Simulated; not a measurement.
# GaH₄+ (singlet): trial inputs and their diagnosis at scale of all distances = 1.115

3 inputs are run for GaH₄+ (singlet) as typed; the log has to tell whether the result can be used and what must change.

Computed with an electronic-structure code, Gaussian basis. Level: the settings change from run to run.

13 further runs of the same task are left out: 6 for a known fault of the program, 7 that didn't finish.

## 1. The system

The geometry derives from a PBE0/def2-TZVP stationary point (not a proven minimum). All distances are scaled together. No spin-orbit coupling is included. 

5 atoms, charge 1, spin multiplicity 1.

Atoms are counted from 1 here; the program's logs count them from 0.

Bond lengths: Ga1–H2 1.703 Å, Ga1–H4 1.703 Å. Angles: H2–Ga1–H4 169.3°.

## 2. Attempt 1

in.yaml reads:

```yaml
crystal:
  periodic: [false, false, false]
  atoms:
    - {symbol: Ga, position_ang: [0.000000, 0.000000, -0.061541]}
    - {symbol: H, position_ang: [0.000000, 1.695550, -0.220675]}
    - {symbol: H, position_ang: [0.000000, 0.426512, 2.349183]}
    - {symbol: H, position_ang: [0.000000, -1.695550, -0.220675]}
    - {symbol: H, position_ang: [0.000000, -0.426512, 2.349183]}
basis:
  gaussian: {orbitals: cc-pVDZ, point_charges: [{charge: -0.50, position_ang: [3.920, 0.950, -0.871]}]}
total_charge: 1
hamiltonian: {xc: r2scan}
correlation: {active_space: {window: {electrons: 2, orbitals: 2}}}
```

Run with:

```
dft run in.yaml --threads 1 --pin off --events-out ev --progress --plain --max-ram 2393MiB
```

Output:

```text
Error: invalid value for `correlation.active_space`: it starts from restricted Hartree–Fock orbitals; set hamiltonian.xc: hf without magnetization.spin_polarized
```

Run time: 0.03 s. Hardware: 1 thread of Arm Neoverse V2, shared host.

What is wrong: The run was refused. An active space is asked on a functional's orbitals. Cure: start from Hartree-Fock.

## 3. Attempt 2

in.yaml reads:

```yaml
crystal:
  periodic: [false, false, false]
  atoms:
    - {symbol: Ga, position_ang: [0.000000, 0.000000, -0.061541]}
    - {symbol: H, position_ang: [0.000000, 1.695550, -0.220675]}
    - {symbol: H, position_ang: [0.000000, 0.426512, 2.349183]}
    - {symbol: H, position_ang: [0.000000, -1.695550, -0.220675]}
    - {symbol: H, position_ang: [0.000000, -0.426512, 2.349183]}
basis:
  gaussian: {orbitals: cc-pVDZ, point_charges: [{charge: -1.00, position_ang: [4.939, 0.028, -0.255]}]}
total_charge: 1
correlation: {active_space: {window: {electrons: 2, orbitals: 2}, places: [1, 2]}}
```

The command is unchanged.

Output:

```text
Error: invalid value for `correlation.active_space`: name one of window, places and ras
```

It took 0.03 s on 1 thread of Arm Neoverse V2, shared host.

What is wrong: The run was refused. The active space is defined twice. To mend it, keep one definition.

## 4. Attempt 3

in.yaml reads:

```yaml
crystal:
  periodic: [false, false, false]
  atoms:
    - {symbol: Ga, position_ang: [0.000000, 0.000000, -0.061541]}
    - {symbol: H, position_ang: [0.000000, 1.695550, -0.220675]}
    - {symbol: H, position_ang: [0.000000, 0.426512, 2.349183]}
    - {symbol: H, position_ang: [0.000000, -1.695550, -0.220675]}
    - {symbol: H, position_ang: [0.000000, -0.426512, 2.349183]}
basis:
  gaussian: {orbitals: cc-pVDZ}
total_charge: 1
correlation: {active_space: {window: {electrons: 2, orbitals: 2}, states: [{multiplicity: 1, irrep: E1u, weights: [1]}]}}
accuracy: high
```

Same command.

Output:

```text
Functional definition: HF
  name "HF"
  cite "Fock, Z. Phys. 61, 126 (1930) doi:10.1007/BF01340294"
  parent pbe
  exchange = exact_x
  correlation = 0
996 factors; integrals over basis functions are off by at most 4.7e-9 eV
mean field evaluation 1: about -52386.9374 eV, gradient 7.6e0 eV
mean field evaluation 2: about -52386.9381 eV, gradient 7.6e0 eV
mean field evaluation 4: about -52387.3352 eV, gradient 2.9e-1 eV
mean field evaluation 8: about -52387.3348 eV, gradient 4.0e-4 eV
mean field -52387.33484553 eV, -1925.1990461621 hartree, gradient 2.4e-8 eV, S^2 0.000000; 0 other end points of the search recorded, 0 dependent functions left out
reference -52387.33484553 eV, -1925.1990461621 hartree; 17, 17 occupied and 30, 30 virtual orbitals, 996 factors
Error: the irrep E1u is not accepted for these orbitals, which take A1, B1, B2, A2, or 1 to 4
```

Run time: 0.69 s. Hardware: 1 thread of Arm Neoverse V2, shared host.

Diagnosis: The run stopped with an error. The symmetry label isn't in the molecule's group. Fix: name an irrep that the log lists.

## 5. Summary

| attempt | level | ended | cause | time |
| --- | --- | --- | --- | --- |
| 1 | CASSCF(2,2)/cc-pVDZ | refused | an active space is asked on a functional's orbitals | 0.03 s |
| 2 | CASSCF(2,2)/cc-pVDZ | refused | the active space is defined twice | 0.03 s |
| 3 | CASSCF(2,2)/cc-pVDZ | stopped by an error | the symmetry label isn't in the molecule's group | 0.69 s |

2 refused, 1 stopped by an error.
